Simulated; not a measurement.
# CH4ClNOSi: a spread of methods and bases, part 2 of 2

Gaussian basis; the settings change from run to run. The steps go on from the part before.

### Step 6. RPA/x2c-TZVPPall

Set apart from the defaults: density fitting with cc-pVTZ-jkfit, correlated electrons set to outside_noble_gas.

Contents of in.yaml:

```yaml
crystal:
  periodic: [false, false, false]
  atoms:
    - {symbol: N, position_ang: [-1.007744, 0.269949, 1.263262]}
    - {symbol: C, position_ang: [0.059083, 0.565362, 0.679223]}
    - {symbol: Cl, position_ang: [1.180836, 1.806884, 1.248742]}
    - {symbol: Si, position_ang: [0.545684, -0.342082, -0.912297]}
    - {symbol: O, position_ang: [-0.657766, -1.412439, -1.191397]}
    - {symbol: H, position_ang: [-1.196573, 0.803632, 2.111808]}
    - {symbol: H, position_ang: [1.848867, -1.011412, -0.689714]}
    - {symbol: H, position_ang: [0.670092, 0.655656, -2.000808]}
    - {symbol: H, position_ang: [-1.353979, -1.381850, -0.525918]}
basis:
  gaussian: {orbitals: x2c-TZVPPall, fitting: {mean_field: cc-pVTZ-jkfit}}
hamiltonian: {xc: {name: PBE0}}
correlation: {method: rpa, electrons: outside_noble_gas}
```

Started as:

```bash
dft run in.yaml --threads 4 --pin off --events-out ev --progress --plain --max-ram 10444MiB
```

Output:

```text
Functional definition: PBE0
  name "PBE0"
  cite "Adamo & Barone, J. Chem. Phys. 110, 6158 (1999) doi:10.1063/1.478522"
  cite "Perdew, Burke & Ernzerhof, Phys. Rev. Lett. 77, 3865 (1996) doi:10.1103/PhysRevLett.77.3865"
  parent pbe
  parameter a = 0.25
  parameter kappa = 0.804
  parameter beta = 0.06672455060314922
  exchange = (1 - a)*pbe_x(kappa = kappa, mu = beta*pi^2/3) + a*exact_x
  correlation = pbe_c(beta = beta)
599 factors; integrals over basis functions are off by at most 1.4e0 eV
mean field evaluation 1: about -25078.9935 eV, gradient 7.1e1 eV
mean field evaluation 2: about -25078.9919 eV, gradient 7.1e1 eV
mean field evaluation 4: about -25087.4249 eV, gradient 1.7e1 eV
mean field evaluation 8: about -25088.1424 eV, gradient 2.2e-1 eV
mean field evaluation 16: about -25088.1426 eV, gradient 3.7e-5 eV
mean field -25088.14260807 eV, -921.9722354926 hartree, gradient 3.0e-6 eV, S^2 0.000000; 0 other end points of the search recorded, 0 dependent functions left out
13 core orbitals not correlated: weight in the atoms' cores, before any rotation towards them, 1.000 or more for the frozen orbitals, at most 0.000 for the correlated occupied ones
reference -25038.46927118 eV, -920.1467740317 hartree; 15, 15 occupied and 205, 205 virtual orbitals, 599 factors
Total energy: -25074.76459714 eV, -921.4806026589 hartree
Relativity: scalar
```

Wall time 2.5 s (4 threads of Intel Xeon at 2.80GHz, shared host).

### Step 7. B3LYP/aug-pcseg-2

Options: a grid of angular degree 23, D4 dispersion.

Edit in.yaml of step 6 so:

```diff
@@ -13,4 +13,4 @@
 basis:
-  gaussian: {orbitals: x2c-TZVPPall, fitting: {mean_field: cc-pVTZ-jkfit}}
-hamiltonian: {xc: {name: PBE0}}
-correlation: {method: rpa, electrons: outside_noble_gas}
+  gaussian: {orbitals: aug-pcseg-2, final_grid: {core_spheres: 8, valence_spheres: 7, degree: 23}}
+hamiltonian: {xc: {name: B3LYP}, dispersion: d4}
+output: {forces: true}
```

Launched as before.

Output:

```text
Functional definition: B3LYP
  name "B3LYP"
  cite "Stephens, Devlin, Chabalowski & Frisch, J. Phys. Chem. 98, 11623 (1994) doi:10.1021/j100096a001"
  cite "Becke, Phys. Rev. A 38, 3098 (1988) doi:10.1103/PhysRevA.38.3098"
  cite "Lee, Yang & Parr, Phys. Rev. B 37, 785 (1988) doi:10.1103/PhysRevB.37.785"
  cite "Vosko, Wilk & Nusair, Can. J. Phys. 58, 1200 (1980) doi:10.1139/p80-159"
  parameter a0 = 0.2
  parameter ax = 0.72
  parameter ac = 0.81
  exchange = (1 - a0 - ax)*slater_x + ax*b88_x + a0*exact_x
  correlation = (1 - ac)*vwn_rpa_c + ac*lyp_c
1502 factors; their error is unknown
mean field evaluation 1: about -25031.5982 eV, gradient 8.3e1 eV
mean field evaluation 2: about -24988.6204 eV, gradient 1.6e2 eV
mean field evaluation 4: about -25043.5649 eV, gradient 2.1e1 eV
mean field evaluation 8: about -25044.4313 eV, gradient 1.3e-1 eV
mean field evaluation 16: about -25044.5110 eV, gradient 4.9e-4 eV
mean field -25044.51100103 eV, -920.3688035086 hartree, gradient 4.9e-5 eV, S^2 0.000000; 0 other end points of the search recorded, 0 dependent functions left out
the calculation of the forces begins
reference -25044.51134097 eV, -920.3688160010 hartree; 28, 28 occupied and 302, 302 virtual orbitals, 1502 factors
Total energy: -25044.86739531 eV, -920.3819007566 hartree
Atom 0 at    -1.007744     0.269949     1.263262 Å, force    -0.110535     0.036861     0.146689 eV/Å
Atom 1 at     0.059083     0.565362     0.679223 Å, force    -0.150680    -0.258108    -0.193039 eV/Å
Atom 2 at     1.180836     1.806884     1.248742 Å, force     0.286947     0.321088     0.150330 eV/Å
Atom 3 at     0.545684    -0.342082    -0.912297 Å, force     0.244228     0.088478    -0.107118 eV/Å
Atom 4 at    -0.657766    -1.412439    -1.191397 Å, force    -0.087461    -0.054281     0.009783 eV/Å
Atom 5 at    -1.196573     0.803632     2.111808 Å, force    -0.037347    -0.037761    -0.014649 eV/Å
Atom 6 at     1.848867    -1.011412    -0.689714 Å, force    -0.082875     0.039330    -0.022242 eV/Å
Atom 7 at     0.670092     0.655656    -2.000808 Å, force    -0.005856    -0.069600     0.063517 eV/Å
Atom 8 at    -1.353979    -1.381850    -0.525918 Å, force    -0.056420    -0.066007    -0.033272 eV/Å
Dipole moment:    -0.039945     0.118472     0.186730 e Å
```

Run time: 5.5 s. Hardware: 4 threads of Intel Xeon at 2.80GHz, shared host; peak memory 1.3 GiB.

Largest force 0.456 eV/Å, dipole 1.08 D.

### Step 8. r2SCAN0/6-31++G**

Set apart from the defaults: atoms shaken by 0.08 Å, D3(BJ) dispersion.

Contents of in.yaml:

```yaml
crystal:
  periodic: [false, false, false]
  atoms:
    - {symbol: N, position_ang: [-1.052187, 0.355820, 1.229842]}
    - {symbol: C, position_ang: [0.104530, 0.620639, 0.674196]}
    - {symbol: Cl, position_ang: [1.090233, 1.868439, 1.321636]}
    - {symbol: Si, position_ang: [0.449427, -0.397220, -0.884590]}
    - {symbol: O, position_ang: [-0.575659, -1.395334, -1.287283]}
    - {symbol: H, position_ang: [-1.153223, 0.722580, 2.051353]}
    - {symbol: H, position_ang: [1.804222, -1.018939, -0.687489]}
    - {symbol: H, position_ang: [0.709327, 0.556622, -2.017391]}
    - {symbol: H, position_ang: [-1.409531, -1.536879, -0.609312]}
basis:
  gaussian: {orbitals: "6-31++G**"}
hamiltonian: {xc: {name: r2SCAN0}, dispersion: d3bj}
output: {forces: true}
```

Same command.

Output:

```text
Warning: the engine holds no damping parameters fitted to this dispersion correction and functional, so the run takes those fitted to r2scan0 beside the three-body term, which d3bj leaves out (hamiltonian.dispersion, under Limitations)
Functional definition: r2SCAN0
  name "r2SCAN0"
  cite "Bursch, Neugebauer, Ehlert & Grimme, J. Chem. Phys. 156, 134105 (2022) doi:10.1063/5.0086040"
  cite "Furness, Kaplan, Ning, Perdew & Sun, J. Phys. Chem. Lett. 11, 8208 (2020) doi:10.1021/acs.jpclett.0c02405"
  cite "Furness, Kaplan, Ning, Perdew & Sun, J. Phys. Chem. Lett. 11, 9248 (2020) doi:10.1021/acs.jpclett.0c03077"
  parent r2scan
  parameter a = 0.25
  parameter k0 = 0.174
  parameter k1 = 0.065
  parameter a1 = 4.9479
  exchange = (1 - a)*r2scan_x(k0 = k0, k1 = k1, a1 = a1) + a*exact_x
  correlation = r2scan_c
1124 factors; integrals over basis functions are off by at most 1.2e-3 eV
mean field evaluation 1: about -25022.2948 eV, gradient 7.3e1 eV
mean field evaluation 2: about -25000.0978 eV, gradient 1.2e2 eV
mean field evaluation 4: about -25032.6608 eV, gradient 1.2e1 eV
mean field evaluation 8: about -25033.1263 eV, gradient 1.0e0 eV
mean field evaluation 16: about -25033.1286 eV, gradient 2.1e-4 eV
mean field -25033.12863948 eV, -919.9505094367 hartree, gradient 4.0e-5 eV, S^2 0.000000; 0 other end points of the search recorded, 0 dependent functions left out
the calculation of the forces begins
reference -25033.12866580 eV, -919.9505104040 hartree; 28, 28 occupied and 99, 99 virtual orbitals, 1124 factors
Total energy: -25033.20051305 eV, -919.9531507417 hartree
Atom 0 at    -1.052187     0.355820     1.229842 Å, force     3.632706    -3.307120    -7.470819 eV/Å
Atom 1 at     0.104530     0.620639     0.674196 Å, force    -4.001110    -0.841312     1.090261 eV/Å
Atom 2 at     1.090233     1.868439     1.321636 Å, force     0.864787     0.241289     0.054574 eV/Å
Atom 3 at     0.449427    -0.397220    -0.884590 Å, force     7.156450     5.527969     0.673035 eV/Å
Atom 4 at    -0.575659    -1.395334    -1.287283 Å, force    -9.260867    -5.530471     1.547376 eV/Å
Atom 5 at    -1.153223     0.722580     2.051353 Å, force    -1.122658     3.371694     6.303991 eV/Å
Atom 6 at     1.804222    -1.018939    -0.687489 Å, force    -0.365759     0.050293     0.269606 eV/Å
Atom 7 at     0.709327     0.556622    -2.017391 Å, force    -0.249467    -0.025084     0.366132 eV/Å
Atom 8 at    -1.409531    -1.536879    -0.609312 Å, force     3.345917     0.512742    -2.834157 eV/Å
Dipole moment:    -0.193923    -0.026715     0.281819 e Å
```

Run time: 2.6 s. Hardware: 4 threads of Intel Xeon at 2.80GHz, shared host.

Largest force 10.897 eV/Å, dipole 1.65 D.

### Step 9. wB97X/def2-mTZVP

Contents of in.yaml:

```yaml
crystal:
  periodic: [false, false, false]
  atoms:
    - {symbol: N, position_ang: [-1.007744, 0.269949, 1.263262]}
    - {symbol: C, position_ang: [0.059083, 0.565362, 0.679223]}
    - {symbol: Cl, position_ang: [1.180836, 1.806884, 1.248742]}
    - {symbol: Si, position_ang: [0.545684, -0.342082, -0.912297]}
    - {symbol: O, position_ang: [-0.657766, -1.412439, -1.191397]}
    - {symbol: H, position_ang: [-1.196573, 0.803632, 2.111808]}
    - {symbol: H, position_ang: [1.848867, -1.011412, -0.689714]}
    - {symbol: H, position_ang: [0.670092, 0.655656, -2.000808]}
    - {symbol: H, position_ang: [-1.353979, -1.381850, -0.525918]}
basis:
  gaussian: {orbitals: def2-mTZVP}
hamiltonian: {xc: {name: wB97X}}
```

The command is unchanged.

Output:

```text
Functional definition: wB97X
  name "wB97X"
  cite "Chai & Head-Gordon, J. Chem. Phys. 128, 084106 (2008) doi:10.1063/1.2834918"
  cite "Becke, J. Chem. Phys. 107, 8554 (1997) doi:10.1063/1.475007"
  parameter omega = 0.3/bohr
  parameter cx = 0.157706
  parameter cx1 = 0.726479
  parameter cx2 = 1.04760
  parameter cx3 = -5.70635
  parameter cx4 = 13.2794
  parameter css1 = -4.33879
  parameter css2 = 18.2308
  parameter css3 = -31.7430
  parameter css4 = 17.2901
  parameter cos1 = 2.37031
  parameter cos2 = -11.3995
  parameter cos3 = 6.58405
  parameter cos4 = -3.78132
  # The coefficients of nought are those of the uniform gas.
  exchange = spin_sum(e_x_unif_sr(omega)*poly(b97_u_x, 1 - cx, cx1, cx2, cx3, cx4)) + cx*exact_x_sr(omega)
      + exact_x_lr(omega)
  correlation = spin_sum(e_c_pw_same_spin*poly(b97_u_same, 1, css1, css2, css3, css4))
      + integral(e_c_pw_opposite_spin*poly(b97_u_opposite, 1, cos1, cos2, cos3, cos4))
1102 factors; their error is unknown
315 factors; integrals over basis functions are off by at most 1.2e-5 eV
mean field evaluation 1: about -25033.7410 eV, gradient 6.2e1 eV
mean field evaluation 2: about -25031.1792 eV, gradient 7.3e1 eV
mean field evaluation 4: about -25040.5108 eV, gradient 2.9e0 eV
mean field evaluation 8: about -25040.5325 eV, gradient 1.2e-1 eV
mean field evaluation 16: about -25040.6101 eV, gradient 7.0e-5 eV
mean field -25040.61008936 eV, -920.2254476488 hartree, gradient 7.0e-5 eV, S^2 0.000000; 0 other end points of the search recorded, 0 dependent functions left out
reference -25040.61005750 eV, -920.2254464781 hartree; 28, 28 occupied and 90, 90 virtual orbitals, 1102 factors
Total energy: -25040.61005750 eV, -920.2254464781 hartree
```

Run time: 2.6 s. Hardware: 4 threads of Intel Xeon at 2.80GHz, shared host.

### Step 10. rPW86-PBE/6-31G*

This run has D3(BJ) with three-body dispersion.

Edit in.yaml of step 9 so:

```diff
@@ -13,3 +13,3 @@
 basis:
-  gaussian: {orbitals: def2-mTZVP}
-hamiltonian: {xc: {name: wB97X}}
+  gaussian: {orbitals: "6-31G*"}
+hamiltonian: {xc: {name: rPW86-PBE}, dispersion: d3bjatm}
```

Launched as before.

Output:

```text
Functional definition: rPW86-PBE
  name "rPW86-PBE"
  cite "Murray, Lee & Langreth, J. Chem. Theory Comput. 5, 2754 (2009) doi:10.1021/ct900365q"
  cite "Perdew, Burke & Ernzerhof, Phys. Rev. Lett. 77, 3865 (1996) doi:10.1103/PhysRevLett.77.3865"
  parent pbe
  exchange = rpw86_x
  correlation = pbe_c
1087 factors; their error is unknown
mean field evaluation 1: about -25054.8241 eV, gradient 7.8e1 eV
mean field evaluation 2: about -24994.3173 eV, gradient 1.8e2 eV
mean field evaluation 4: about -25065.3508 eV, gradient 2.3e1 eV
mean field evaluation 8: about -25066.4941 eV, gradient 1.9e-1 eV
mean field evaluation 16: about -25066.4185 eV, gradient 4.0e-4 eV
mean field -25066.41848195 eV, -921.1738885831 hartree, gradient 5.0e-5 eV, S^2 0.000000; 0 other end points of the search recorded, 0 dependent functions left out
reference -25066.41857651 eV, -921.1738920581 hartree; 28, 28 occupied and 63, 63 virtual orbitals, 1087 factors
Total energy: -25066.64261473 eV, -921.1821253105 hartree
```

Wall time 1.6 s (4 threads of Intel Xeon at 2.80GHz, shared host).

### Step 11. The runs in one table

```
                level  charge  multiplicity  geometry  functions  energy (eV)   time
B2GP-PLYP/aug-cc-pVTZ       0             3   relaxed        330   -25025.106   60 s
      wB97X-V/pcseg-2       0             1   relaxed        214   -25090.465    6 s
rPW86-PBE/aug-pcseg-2       0             1    shaken        330   -25071.397   17 s
     wPBEh/def2-mTZVP       0             1    shaken        118   -25026.866  1.2 s
     RPA/x2c-TZVPPall       0             1   relaxed        233   -25074.765  2.5 s
    B3LYP/aug-pcseg-2       0             1   relaxed        330   -25044.867  5.5 s
    r2SCAN0/6-31++G**       0             1    shaken        127   -25033.201  2.6 s
     wB97X/def2-mTZVP       0             1   relaxed        118   -25040.610  2.6 s
     rPW86-PBE/6-31G*       0             1   relaxed         91   -25066.643  1.6 s
```

### Step 12. Summary of results

What follows sums up all 2 parts.

```
                                         quantity                        value
                                             runs                            9
                                         quickest      wPBEh/def2-mTZVP, 1.2 s
                                          slowest  B2GP-PLYP/aug-cc-pVTZ, 60 s
spread of total energies, same state and geometry                      49.9 eV
                  dipole, same state and geometry               1.08 to 1.17 D
```

Run time spans a factor of 50, from wPBEh/def2-mTZVP to B2GP-PLYP/aug-cc-pVTZ. The jobs differ in tasks and options as well as level. The totals spread over 50 eV; they can't be compared across methods or bases. Some of these runs are scalar-relativistic and others not, which shifts the totals of all-electron atoms past neon by several eV an atom and more; core potentials, where a basis has them, take the core out of the total altogether. At the PBE0-D4/def2-TZVP geometry and in the same state, the sound runs without point charges leave forces up to 0.46 eV/Å (B3LYP/aug-pcseg-2), against 14.7 eV/Å where the atoms were moved.
